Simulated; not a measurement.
# AlClH₂O₂Si: a spread of methods and bases

Aim: run AlClH₂O₂Si under a spread of inputs, and see what each costs and gives.

Method: the settings change from run to run; program: unnamed code, Gaussian basis.

### Step 1. The relaxed structure

The structure was relaxed beforehand with PBE0-D4 in a triple-zeta def2 set.

7 atoms, charge 0, spin multiplicity 1.

Atoms are counted from 1 here; the program's logs count them from 0.

Angles: Cl1–Al2–O3 135.0°, Cl1–Al2–Si4 180.0°, Cl1–Al2–O5 135.0°, O3–Al2–Si4 45.0°, O3–Al2–O5 90.0°, Si4–Al2–O5 45.0°, Al2–O3–Si4 88.2°, Al2–Si4–O3 46.8°, Al2–Si4–O5 46.8°, Al2–Si4–H6 124.4°, Al2–Si4–H7 124.5°, O3–Si4–O5 93.6°, O3–Si4–H6 112.8°, O3–Si4–H7 112.8°, O5–Si4–H6 112.8°, O5–Si4–H7 112.8°, H6–Si4–H7 111.1°, Al2–O5–Si4 88.2°.

Coordinates:

```xyz
7
AlClH2O2Si
Cl   -2.3041   -2.4024   -0.5007
Al   -0.8906   -0.9402   -0.1988
O    -0.7488    0.7261   -0.6229
Si    0.7358    0.7424    0.1488
O     0.6454   -0.8709    0.5837
H     0.7643    1.6513    1.3188
H     1.8594    1.0258   -0.7746
```

### Step 2. B2PLYP/cc-pVTZ

This run has atoms shaken by 0.15 Å, a point charge of 2.00 e beside it.

Input file in.yaml:

```yaml
crystal:
  periodic: [false, false, false]
  atoms:
    - {symbol: Cl, position_ang: [-2.537678, -2.243013, -0.606474]}
    - {symbol: Al, position_ang: [-0.818046, -0.926940, -0.221882]}
    - {symbol: O, position_ang: [-0.714992, 0.752764, -0.397203]}
    - {symbol: Si, position_ang: [0.813253, 0.963452, 0.057971]}
    - {symbol: O, position_ang: [0.570711, -1.117291, 0.864316]}
    - {symbol: H, position_ang: [0.616613, 1.656694, 1.478197]}
    - {symbol: H, position_ang: [1.996156, 1.114077, -0.538004]}
basis:
  gaussian: {orbitals: cc-pVTZ, point_charges: [{charge: 2.00, position_ang: [6.538, 0.391, 0.371]}]}
hamiltonian: {xc: {name: B2PLYP}}
output: {forces: true}
```

Run with:

```console
> dft run in.yaml --threads 2 --pin off --events-out ev --progress --plain --max-ram 4352MiB
```

The program printed (excerpt; [...] marks lines left out):

```text
Functional definition: B2PLYP
  name "B2PLYP"
  cite "Grimme, J. Chem. Phys. 124, 034108 (2006) doi:10.1063/1.2148954"
  cite "Becke, Phys. Rev. A 38, 3098 (1988) doi:10.1103/PhysRevA.38.3098"
  cite "Lee, Yang & Parr, Phys. Rev. B 37, 785 (1988) doi:10.1103/PhysRevB.37.785"
[...]
1135 factors; integrals over basis functions are off by at most 1.2e-3 eV
[...]
mean field -31109.96438217 eV, -1143.2701039536 hartree, gradient 9.9e-6 eV, S^2 0.000000; 0 other end points of the search recorded, 0 dependent functions left out
17 core orbitals not correlated: weight in the atoms' cores, before any rotation towards them, 1.000 or more for the frozen orbitals, at most 0.000 for the correlated occupied ones
reference -31109.96455942 eV, -1143.2701104672 hartree; 14, 14 occupied and 159, 159 virtual orbitals, 1135 factors
second order -28.92286044 eV of doubles, -0.00000000 eV of singles
[...]
Total energy: -31117.77373173 eV, -1143.5570922566 hartree
Atom 0 at    -2.537678    -2.243013    -0.606474 Å, force     1.565208     1.179713     0.120850 eV/Å
Atom 1 at    -0.818046    -0.926940    -0.221882 Å, force    -1.285588    -3.255072     1.781208 eV/Å
Atom 2 at    -0.714992     0.752764    -0.397203 Å, force     0.009063     1.882167    -2.418805 eV/Å
Atom 3 at     0.813253     0.963452     0.057971 Å, force    -4.590536    -2.602424     7.049482 eV/Å
Atom 4 at     0.570711    -1.117291     0.864316 Å, force     0.284984     2.615934    -2.674038 eV/Å
Atom 5 at     0.616613     1.656694     1.478197 Å, force     0.994605    -0.217595    -1.720055 eV/Å
Atom 6 at     1.996156     1.114077    -0.538004 Å, force     3.041532     0.481700    -2.203910 eV/Å
Dipole moment:    -0.070037     0.524767    -0.515356 e Å
```

Run time: 18 s. Hardware: 2 threads of Arm Neoverse V1, shared host; peak memory 0.59 GiB.

Largest force 8.806 eV/Å, dipole 3.55 D.

### Step 3. SPW92/6-31G*

Set apart from the defaults: multiplicity 3.

Input file in.yaml:

```yaml
crystal:
  periodic: [false, false, false]
  atoms:
    - {symbol: Cl, position_ang: [-2.304098, -2.402399, -0.500699]}
    - {symbol: Al, position_ang: [-0.890641, -0.940236, -0.198805]}
    - {symbol: O, position_ang: [-0.748839, 0.726073, -0.622943]}
    - {symbol: Si, position_ang: [0.735753, 0.742397, 0.148814]}
    - {symbol: O, position_ang: [0.645435, -0.870873, 0.583657]}
    - {symbol: H, position_ang: [0.764267, 1.651271, 1.318765]}
    - {symbol: H, position_ang: [1.859423, 1.025767, -0.774589]}
basis:
  gaussian: {orbitals: "6-31G*"}
magnetization: {spin_polarized: true, initial_magnetization: 2}
hamiltonian: {xc: {name: SPW92}}
output: {forces: true}
```

The command is unchanged.

The program printed (excerpt; [...] marks lines left out):

```text
Functional definition: SPW92
  name "SPW92"
  cite "Dirac, Proc. Camb. Phil. Soc. 26, 376 (1930) doi:10.1017/S0305004100016108"
  cite "Slater, Phys. Rev. 81, 385 (1951) doi:10.1103/PhysRev.81.385"
  cite "Perdew & Wang, Phys. Rev. B 45, 13244 (1992) doi:10.1103/PhysRevB.45.13244"
[...]
991 factors; their error is unknown
[...]
mean field -30992.76193657 eV, -1138.9629935204 hartree, gradient 1.7e-6 eV, S^2 2.001420; 10 other end points of the search recorded, 0 dependent functions left out
[...]
reference -30992.76197793 eV, -1138.9629950404 hartree; 32, 30 occupied and 59, 61 virtual orbitals, 991 factors
Total energy: -30992.76197793 eV, -1138.9629950404 hartree
Atom 0 at    -2.304098    -2.402399    -0.500699 Å, force    -1.742399    -1.802597    -0.372320 eV/Å
Atom 1 at    -0.890641    -0.940236    -0.198805 Å, force    -1.549496    -1.603219    -0.330557 eV/Å
Atom 2 at    -0.748839     0.726073    -0.622943 Å, force     0.656310     2.221426    -0.290820 eV/Å
Atom 3 at     0.735753     0.742397     0.148814 Å, force    -0.165779    -0.172232    -0.035388 eV/Å
Atom 4 at     0.645435    -0.870873     0.583657 Å, force     2.077084     0.607095     0.874339 eV/Å
Atom 5 at     0.764267     1.651271     1.318765 Å, force     0.187525     0.482964     0.370069 eV/Å
Atom 6 at     1.859423     1.025767    -0.774589 Å, force     0.536754     0.266563    -0.215323 eV/Å
Dipole moment:     0.482959     0.499676     0.103190 e Å
```

Run time: 12 s. Hardware: 2 threads of Arm Neoverse V1, shared host.

Largest force 2.535 eV/Å, dipole 3.37 D, ⟨S²⟩ 2.001.

### Step 4. PBE0-DH/cc-pVTZ

Options: coordinates scaled by 1.25, the search for lower states set to light.

Input file in.yaml:

```yaml
crystal:
  periodic: [false, false, false]
  atoms:
    - {symbol: Cl, position_ang: [-2.880122, -3.002999, -0.625873]}
    - {symbol: Al, position_ang: [-1.113301, -1.175295, -0.248506]}
    - {symbol: O, position_ang: [-0.936049, 0.907591, -0.778678]}
    - {symbol: Si, position_ang: [0.919691, 0.927997, 0.186017]}
    - {symbol: O, position_ang: [0.806793, -1.088591, 0.729572]}
    - {symbol: H, position_ang: [0.955334, 2.064089, 1.648456]}
    - {symbol: H, position_ang: [2.324279, 1.282209, -0.968236]}
basis:
  gaussian: {orbitals: cc-pVTZ}
hamiltonian: {xc: {name: PBE0-DH}}
scf: {lower_state_search: light}
output: {forces: true}
```

Same command.

The program printed (excerpt; [...] marks lines left out):

```text
Functional definition: PBE0-DH
  name "PBE0-DH"
  cite "Brémond & Adamo, J. Chem. Phys. 135, 024106 (2011) doi:10.1063/1.3604569"
  cite "Perdew, Burke & Ernzerhof, Phys. Rev. Lett. 77, 3865 (1996) doi:10.1103/PhysRevLett.77.3865"
[...]
1142 factors; integrals over basis functions are off by at most 9.9e-4 eV
[...]
mean field -31103.89952716 eV, -1143.0472246427 hartree, gradient 4.9e-6 eV, S^2 0.000000; 0 other end points of the search recorded, 0 dependent functions left out
17 core orbitals not correlated: weight in the atoms' cores, before any rotation towards them, 1.000 or more for the frozen orbitals, at most 0.000 for the correlated occupied ones
reference -31103.89955182 eV, -1143.0472255490 hartree; 14, 14 occupied and 159, 159 virtual orbitals, 1142 factors
second order -32.22051559 eV of doubles, -0.00000000 eV of singles
[...]
Total energy: -31107.92711627 eV, -1143.1952358125 hartree
Atom 0 at    -2.880122    -3.002999    -0.625873 Å, force     2.461560     2.546381     0.525754 eV/Å
Atom 1 at    -1.113301    -1.175295    -0.248506 Å, force     2.074455     2.145819     0.442867 eV/Å
Atom 2 at    -0.936049     0.907591    -0.778678 Å, force     3.343973    -3.689486     2.852914 eV/Å
Atom 3 at     0.919691     0.927997     0.186017 Å, force    -1.982772    -2.051452    -0.423953 eV/Å
Atom 4 at     0.806793    -1.088591     0.729572 Å, force    -3.215616     3.823599    -2.823730 eV/Å
Atom 5 at     0.955334     2.064089     1.648456 Å, force    -0.119722    -2.084810    -2.620915 eV/Å
Atom 6 at     2.324279     1.282209    -0.968236 Å, force    -2.561879    -0.690050     2.047063 eV/Å
Dipole moment:     0.268283     0.277599     0.057398 e Å
```

It took 18 s on 2 threads of Arm Neoverse V1, shared host; peak memory 0.59 GiB.

Largest force 5.739 eV/Å, dipole 1.87 D.

### Step 5. RPA/x2c-TZVPPall

Input file in.yaml:

```yaml
crystal:
  periodic: [false, false, false]
  atoms:
    - {symbol: Cl, position_ang: [-2.304098, -2.402399, -0.500699]}
    - {symbol: Al, position_ang: [-0.890641, -0.940236, -0.198805]}
    - {symbol: O, position_ang: [-0.748839, 0.726073, -0.622943]}
    - {symbol: Si, position_ang: [0.735753, 0.742397, 0.148814]}
    - {symbol: O, position_ang: [0.645435, -0.870873, 0.583657]}
    - {symbol: H, position_ang: [0.764267, 1.651271, 1.318765]}
    - {symbol: H, position_ang: [1.859423, 1.025767, -0.774589]}
basis:
  gaussian: {orbitals: x2c-TZVPPall}
hamiltonian: {xc: {name: HF}}
correlation: {method: rpa}
```

Same command.

The program printed:

```text
Functional definition: HF
  name "HF"
  cite "Fock, Z. Phys. 61, 126 (1930) doi:10.1007/BF01340294"
  parent pbe
  exchange = exact_x
  correlation = 0
1298 factors; integrals over basis functions are off by at most 1.1e-3 eV
mean field evaluation 1: about -31127.8823 eV, gradient 5.4e1 eV
mean field evaluation 2: about -31128.2035 eV, gradient 5.5e1 eV
mean field evaluation 4: about -31133.6891 eV, gradient 3.1e0 eV
mean field evaluation 8: about -31133.7674 eV, gradient 2.7e-1 eV
mean field -31133.76776829 eV, -1144.1448622589 hartree, gradient 5.2e-6 eV, S^2 0.000000; 0 other end points of the search recorded, 0 dependent functions left out
17 core orbitals not correlated: weight in the atoms' cores, before any rotation towards them, 1.000 or more for the frozen orbitals, at most 0.000 for the correlated occupied ones
reference -31133.76776829 eV, -1144.1448622589 hartree; 14, 14 occupied and 185, 185 virtual orbitals, 1298 factors
Total energy: -31160.15470927 eV, -1145.1145644543 hartree
Relativity: scalar
```

Wall time 5.5 s (2 threads of Arm Neoverse V1, shared host).

### Step 6. B97M-V/6-31G

Options: atoms shaken by 0.08 Å, relativity set to none.

Input file in.yaml:

```yaml
crystal:
  periodic: [false, false, false]
  atoms:
    - {symbol: Cl, position_ang: [-2.300258, -2.480878, -0.419154]}
    - {symbol: Al, position_ang: [-0.939464, -1.002450, -0.084433]}
    - {symbol: O, position_ang: [-0.750391, 0.633371, -0.487849]}
    - {symbol: Si, position_ang: [0.807467, 0.803841, 0.139351]}
    - {symbol: O, position_ang: [0.603738, -0.880851, 0.747442]}
    - {symbol: H, position_ang: [0.866848, 1.607568, 1.405212]}
    - {symbol: H, position_ang: [1.830832, 0.997174, -0.796101]}
basis:
  gaussian: {orbitals: 6-31G}
hamiltonian: {xc: {name: B97M-V}, pseudopotentials: {relativity: none}}
output: {forces: true}
```

Same command.

The program printed (excerpt; [...] marks lines left out):

```text
Functional definition: B97M-V
  name "B97M-V"
  cite "Mardirossian & Head-Gordon, J. Chem. Phys. 142, 074111 (2015) doi:10.1063/1.4907719"
  cite "Becke, J. Chem. Phys. 107, 8554 (1997) doi:10.1063/1.475007"
  cite "Vydrov & Van Voorhis, J. Chem. Phys. 133, 244103 (2010) doi:10.1063/1.3521275"
  # Of w^i u^j: cxij and so on, Table III.
[...]
  gx(w, u) = cx00 + cx01*u + cx02*u^2 + (cx10 + cx11*u)*w
  gss(w, u) = css00 + css02*u^2 + css10*w + (css32*w^3 + css42*w^4)*u^2
  gos(w, u) = cos00 + cos01*u + cos03*u^3 + cos10*w + cos32*w^3*u^2
[...]
      + integral(e_c_pw_mod_opposite_spin*gos(b97_w_opposite, b97_u_opposite)) + vv10(b, c)
634 factors; integrals over basis functions are off by at most 1.6e-4 eV
[...]
mean field -31115.52589453 eV, -1143.4744857629 hartree, gradient 4.0e-5 eV, S^2 0.000000; 0 other end points of the search recorded, 0 dependent functions left out
[...]
reference -31115.52596092 eV, -1143.4744882028 hartree; 31, 31 occupied and 30, 30 virtual orbitals, 634 factors
Total energy: -31115.52596092 eV, -1143.4744882028 hartree
Atom 0 at    -2.300258    -2.480878    -0.419154 Å, force    -1.410359    -1.433234    -0.344369 eV/Å
Atom 1 at    -0.939464    -1.002450    -0.084433 Å, force     0.790944    -0.564231     0.885147 eV/Å
Atom 2 at    -0.750391     0.633371    -0.487849 Å, force    -1.789522     2.414641    -1.997848 eV/Å
Atom 3 at     0.807467     0.803841     0.139351 Å, force    -0.165968    -0.687469     3.098782 eV/Å
Atom 4 at     0.603738    -0.880851     0.747442 Å, force     1.041880    -0.420947     0.037363 eV/Å
Atom 5 at     0.866848     1.607568     1.405212 Å, force     0.144395     0.345394    -0.352776 eV/Å
Atom 6 at     1.830832     0.997174    -0.796101 Å, force     1.388630     0.345846    -1.326300 eV/Å
Dipole moment:     0.173971     0.258087    -0.130688 e Å
```

It took 6.5 s on 2 threads of Arm Neoverse V1, shared host.

Largest force 3.609 eV/Å, dipole 1.62 D.

(Continued in part 2 of 2.)
